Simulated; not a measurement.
# Ba2HN: stress in a strained cell, part 2 of 2

Aim: deform Ba2HN (equal xy, yz and zx engineering shear strains of -1 %) and compute stress, forces and field gradients with LAPW, PAW and all-electron datasets made for the crystal.

DFT PBEsol; a database cell (COD). «Crystal datasets» are all-electron PAW datasets made for this crystal. The steps go on from the part before.

### Step 5. All-electron PAW on datasets made for the crystal

File input.yaml:

```yaml
crystal:
  lattice:
    - [1.9730343418, 1.1179863055, 6.8151239666]
    - [-2.0529664048, 1.1381163093, 6.8352539703]
    - [-0.0225329369, -2.3585676148, 6.8426220631]
  atoms:
    - { symbol: Ba, position: [0.24004, 0.24004, 0.24004] }
    - { symbol: Ba, position: [0.75996, 0.75996, 0.75996] }
    - { symbol: H, position: [0.0, 0.0, 0.0] }
    - { symbol: "N", position: [0.5, 0.5, 0.5] }
kpoints:
  mp_grid: { grid: [9, 9, 9] }
scf:
  occupations: { method: fermi_dirac, width: 0.01 }
hamiltonian:
  xc: pbesol
  pseudopotentials: { kind: all_electron, datasets: crystal }
output:
  forces: true
  stress: true
  eigenvalues: true
  efg: { contact_densities: true }
```

Command:

```bash
dft run input.yaml --threads 1 --pin off --max-ram 4096MiB --backend cpu --events-out ev --progress --plain --runs-dir out
```

The log of the run:

```text
basis.fft_grid_basis auto: the FFT boxes are laid along the combinations [[1, 0, -1], [-1, 1, 0], [1, 0, 0]] of the cell's own vectors, 4.009, 4.026 and 7.183 Å long. The dense box has 24×24×40 points. Along the cell's own vectors, as sized, it would have 40×40×40, 2.78 times as many. basis.fft_grid_basis: typed keeps the cell's own vectors: state it where this run's energies or levels are differenced outside the engine with another run's, or held beside a run that keeps those vectors.
hamiltonian.pseudopotentials.datasets: crystal makes datasets for this crystal and solves the spheres of its atoms anew in each pass: cutoff 280.0 eV, the density's 1120.0 eV; for an error of 0.50 meV an atom under PBE, 2.0 meV for the cell; an energy difference from a run of another recipe may be off by several times the error for the cell, under r2SCAN by more, where some 0.1 meV an atom stays at smaller errors; H in spheres of 1.376 Å, 1 of its electrons in bands; N in spheres of 1.365 Å, 5 of its electrons in bands; Ba in spheres of 1.376 Å, 10 of its electrons in bands
Ba: output.efg is read without spin–orbit coupling, which moves field gradients at and beside such atoms by some per cent and up to a factor of two; PAW files take it under magnetization.noncollinear and magnetization.spin_orbit
Engine: dft
Pseudopotentials: kind: all_electron
Pseudopotential: Ba, paw, valence charge 10, recommended cutoff 280 eV (normal), Koelling and Harmon's equation, gaussian nucleus
Pseudopotential: H, paw, valence charge 1, recommended cutoff 280 eV (normal), Koelling and Harmon's equation, gaussian nucleus
Pseudopotential: N, paw, valence charge 5, recommended cutoff 280 eV (normal), Koelling and Harmon's equation, gaussian nucleus
Functional definition: PBEsol
  exchange = pbesol_x
  correlation = pbesol_c
Crystal: 4 atoms, lattice volume = 95.880 Å³
Basis set: ecut = 280 eV, 1049 PW (Γ), FFT grids on a1−a3, −a1+a2, a1, exchange–correlation on 48×48×80 points (8 copies of the dense FFT grid, shifted against one another)
Bands: 17, of which v1, the nominal top of the filled ones, is band 13 counted from 1 (12 counted from 0)
Symmetry: 2 space group operations
Space group: P-1 (ITA 2), of the structure as read, at distance tolerance 4.6e-5 Å
k-points: 365 of 729
Non-local potential: Ba, projectors of the file, l = 0: 2, l = 1: 2, l = 2: 2, l = 3: 2
Non-local potential: H, projectors of the file, l = 0: 2, l = 1: 1
Non-local potential: N, projectors of the file, l = 0: 2, l = 1: 2
PAW form: soft (Blöchl's): semilocal exchange-correlation on the pseudo side does not see the compensation charge
PAW one-centre angular grid: Ba, 194 points (default); XC on its mesh's 1851 points in the sphere
PAW one-centre angular grid: H, 110 points (default); XC on its mesh's 2265 points in the sphere
PAW one-centre angular grid: N, 110 points (default); XC on its mesh's 2059 points in the sphere
Initial density: superposition of atomic densities (neutral atoms: chi_scale 0, normalization atom)
Initial wavefunctions: pseudopotential atomic-orbital guess
Functional: x = pbesol(κ = 0.804, μ = 0.12345679012345678), c = pbesol(β = 0.046)
iter 1 solved again at ethr=8.08e-2 eV; its pass at ethr=1.00e-1 eV (dr2=2.10e1 eV) is discarded
SCF iter   1: F=—  HF=-444077.959490 eV  |F-HF|=—  |Δ(HF+E_count)|=         —  Δρ=1.02e-1  dr2=2.11e1  ethr=8.08e-2  ⟨swp⟩=2.1  Hψ=35339  notcnv=0
preconditioner: auto → Resta (q_TF=auto, 2.195 Å⁻¹)  ε∞=3.2  [insulator: Δε(μ)=2.871 eV  Ē_g=11.879 eV  σ=0.010 eV  W_gap=1.00  n_scr=20 (ndim 8)  ℏωp=17.8 eV  f_vac=0.000  D(μ)=0.00/eV (n_scr^D=0)  ε∞_Penn≈3.2]
SCF iter   2: F=—  HF=-444074.423295 eV  |F-HF|=—  |Δ(HF+E_count)|=    3.54e0  Δρ=6.76e-2  dr2=4.40e0  ethr=8.08e-2  ⟨swp⟩=4.2  Hψ=16740  notcnv=0  defer=29
SCF iter   3: F=—  HF=-444073.489601 eV  |F-HF|=—  |Δ(HF+E_count)|=   9.34e-1  Δρ=1.90e-2  dr2=8.85e-1  ethr=1.69e-2  ⟨swp⟩=4.0  Hψ=15787  notcnv=0  defer=11
SCF iter   4: F=—  HF=-444073.339129 eV  |F-HF|=—  |Δ(HF+E_count)|=   1.50e-1  Δρ=1.19e-2  dr2=2.62e-1  ethr=3.40e-3  ⟨swp⟩=4.5  Hψ=16293  notcnv=0  defer=119
SCF iter   5: F=—  HF=-444073.310159 eV  |F-HF|=—  |Δ(HF+E_count)|=   2.90e-2  Δρ=5.44e-3  dr2=5.37e-2  ethr=1.01e-3  ⟨swp⟩=3.2  Hψ=15073  notcnv=0  defer=76
SCF iter   6: F=—  HF=-444073.308728 eV  |F-HF|=—  |Δ(HF+E_count)|=   1.43e-3  Δρ=1.51e-3  dr2=5.54e-3  ethr=2.06e-4  ⟨swp⟩=4.4  Hψ=17220  notcnv=0  defer=116
SCF iter   7: F=—  HF=-444073.308785 eV  |F-HF|=—  |Δ(HF+E_count)|=   5.68e-5  Δρ=8.46e-4  dr2=1.75e-3  ethr=2.13e-5  ⟨swp⟩=3.8  Hψ=15821  notcnv=0  defer=175
SCF iter   8: F=—  HF=-444073.308653 eV  |F-HF|=—  |Δ(HF+E_count)|=   1.32e-4  Δρ=2.86e-4  dr2=1.86e-4  ethr=6.73e-6  ⟨swp⟩=3.8  Hψ=14333  notcnv=0  defer=185
iter 9 solved again at ethr=4.34e-8 eV; its pass at ethr=7.14e-7 eV (dr2=1.13e-5 eV) is discarded
SCF iter   9: F=—  HF=-444073.308668 eV  |F-HF|=—  |Δ(HF+E_count)|=   1.56e-5  Δρ=8.42e-5  dr2=1.08e-5  ethr=4.34e-8  ⟨swp⟩=4.2  Hψ=31678  notcnv=0  defer=92
SCF iter  10: F=—  HF=-444073.308667 eV  |F-HF|=—  |Δ(HF+E_count)|=   1.78e-6  Δρ=2.37e-5  dr2=1.01e-6  ethr=4.17e-8  ⟨swp⟩=4.2  Hψ=13759  notcnv=0  defer=82
SCF iter  11: F=—  HF=-444073.308666 eV  |F-HF|=—  |Δ(HF+E_count)|=   3.24e-7  Δρ=7.36e-6  dr2=8.00e-8  ethr=3.90e-9  ⟨swp⟩=3.2  Hψ=13393  notcnv=0  defer=55
SCF iter  12: F=-444073.308671 eV  HF=-444073.308671 eV  |F-HF|=6.64e-9  |Δ(HF+E_count)|=   5.16e-6  Δρ=5.02e-6  dr2=8.69e-9  ethr=3.08e-10  ⟨swp⟩=4.1  Hψ=20613  notcnv=0  defer=46
SCF 1 converged in 12 iterations: F = -444073.308672 eV  dr2 = 8.69e-9
  Residual-converged pass: ⟨swp⟩=5.3  Hψ=19829  notcnv=0  max |occ|·‖R‖ = 6.7e-6 eV (tolerance 6.7e-6 eV)  dr2=9.32e-9  dr2_onsite=9.17e-9  max |Δocc| = 0.0e0
SCF converged after 12 iterations
Free energy (F): -444073.308672 eV
Harris-Foulkes:  -444073.308672 eV  (|F-HF|=6.64e-9)
Internal energy: -444073.308672 eV  (E = F + TS)
E sigma→0 (E₀):  -444073.308672 eV
Past the cutoff: the bands carry plane waves up to 1.75 times it, of which those up to 1.5 times it add -0.000085 eV an atom, each by itself; the spheres take 0.000026 eV an atom off the energy for waves past 1.75 times it
By the cutoff:   a pressure is off by up to 0.004 GPa (1.2 times the spheres' own share and the shells' term, over an atom's volume, and 0.004 GPa: a bound that held against runs at twice the plane waves)
Past the cutoffs: a stress includes 0.0003 GPa for waves and charges beyond them, in addition to the slope of what the spheres take
In the spheres:  the bands' charges fall short by 1.3e-6 e at most (sound up to 1e-3)
Fermi energy:    10.587008 eV
--- Per-component energies (eV) ---
  The terms above E_closure are by the made datasets' own strengths, without shells solved beside the bands.
--- Forces (eV/Å), atoms counted from 1 ---
  atom   1  Ba     0.01122767     0.02082876    -0.21272204
  atom   2  Ba    -0.01122767    -0.02082876     0.21272204
  atom   3  H      0.00000000     0.00000000     0.00000000
  atom   4  N      0.00000000     0.00000000     0.00000000
  max |Σ_I F_I| component: 0.00e0 eV/Å
--- Stress (GPa, compression-positive) ---
       -2.007240       0.249704       0.288007
        0.249704      -2.020497       0.282192
        0.288007       0.282192      -1.539440
  P = ⅓ Tr σ = -1.8557 GPa (-18.557 kbar)
--- PAW observables at the nuclei: V_zz in 10²¹ V/m², potentials from the cell's mean, atoms counted from 1 ---
  atom   1  Ba V_zz =    +3.500903   η = 0.5178   by run symmetry: allowed
            electrostatic potential = -9621.126584 V   contact ρ = 2062272.352754 e/Å³
  atom   2  Ba V_zz =    +3.500903   η = 0.5178   by run symmetry: allowed
            electrostatic potential = -9621.126584 V   contact ρ = 2062272.352754 e/Å³
  atom   3  H  V_zz =    +0.029894   η = 0.2599   by run symmetry: allowed
            electrostatic potential = -44.872466 V   contact ρ = 2.494326 e/Å³
  atom   4  N  V_zz =    -0.477047   η = 0.7924   by run symmetry: allowed
            electrostatic potential = -516.477827 V   contact ρ = 1407.566808 e/Å³
--- Band table (eV; the first three rows and the last of 365) ---
  k-point 0: bands = ["-16.8337", "-16.6572", "-3.3348", "-1.6241", "-1.5920", "-1.5179", "-1.4838", "-1.4756", "0.1529", "7.1664", "8.5112", "9.3629", "9.3989", "13.1501", "13.2995"]
  k-point 1: bands = ["-16.8159", "-16.6496", "-3.2936", "-1.7803", "-1.6666", "-1.6375", "-1.5147", "-1.4973", "0.2544", "7.1531", "8.7150", "9.4321", "9.5315", "12.7513", "13.2694"]
  k-point 2: bands = ["-16.7690", "-16.6317", "-3.2186", "-2.1408", "-1.9566", "-1.7352", "-1.5598", "-1.5433", "0.3603", "7.2677", "9.1094", "9.5573", "9.6395", "12.2457", "12.7212"]
  k-point 364: bands = ["-16.6599", "-16.6114", "-3.3684", "-2.5593", "-2.0233", "-1.9192", "-1.7802", "-1.6575", "0.2660", "7.5728", "9.2015", "9.7030", "10.0713", "11.4011", "12.3777"]
```

It took 96 s on 1 thread of Intel Xeon Platinum 8488C (Sapphire Rapids), shared host; peak memory 2.1 GiB.

Result: pressure -1.86 GPa; gap on the k mesh 1.03 eV (an odd mesh misses the zone boundary); largest force 0.214 eV/Å; Vzz Ba1 3.50 (η = 0.52), H3 0.03 (η = 0.26), N4 -0.48 (η = 0.79) (10²¹ V/m²).

### Step 6. Stress and forces compared

Stress (GPa, compression positive):

```csv
method,xx,yy,zz,yz,xz,xy
LAPW,-2.01,-2.02,-1.54,0.28,0.29,0.25
PAW,-2.01,-2.03,-1.55,0.28,0.29,0.25
crystal datasets,-2.01,-2.02,-1.54,0.28,0.29,0.25
```

Forces (eV/Å):

```csv
atom,LAPW x,LAPW y,LAPW z,PAW x,PAW y,PAW z,crystal datasets x,crystal datasets y,crystal datasets z
Ba1,0.011,0.021,-0.213,0.011,0.021,-0.214,0.011,0.021,-0.213
Ba2,-0.011,-0.021,0.213,-0.011,-0.021,0.214,-0.011,-0.021,0.213
H3,0.000,0.000,0.000,0.000,0.000,0.000,0.000,0.000,0.000
N4,0.000,0.000,0.000,0.000,0.000,0.000,0.000,0.000,0.000
```

```
          method  pressure (GPa)  gap on the k mesh (eV)  largest force (eV/Å)  Vzz Ba1 (10²¹ V/m²)  Vzz H3 (10²¹ V/m²)  Vzz N4 (10²¹ V/m²)  SCF cycles, by the record's count
            LAPW           -1.85                    1.03                 0.214                    –                   –                   –                                 14
             PAW           -1.86                    1.03                 0.215                 3.49                0.03               -0.48                                  7
crystal datasets           -1.86                    1.03                 0.214                 3.50                0.03               -0.48                                 12
```

### Step 7. Results

The summary covers parts 1 to 2.

| quantity | value |
| --- | --- |
| pressure | LAPW -1.85, PAW -1.86, crystal datasets -1.86 GPa |
| largest shear or deviatoric stress (LAPW) | 0.32 GPa |

The largest part of the stress beyond the pressure is 0.32 GPa in size, in the zz component; the atoms are carried along and not relaxed. No run of the undeformed cell stands beside it, so pressure and stress hold what the given cell had before the change, as far as its symmetry allows. PAW: stress within 0.01 GPa of LAPW, forces within 2 meV/Å. Crystal datasets: stress within 0.01 GPa of LAPW, forces within 1 meV/Å. Spin-orbit coupling is left out, though the cell holds Ba; in elements this heavy it can shift bands and gaps by tenths of an eV.

The gaps are Kohn-Sham values of a semilocal functional, not quasiparticle or optical gaps. Such gaps usually fall short of the measured ones.
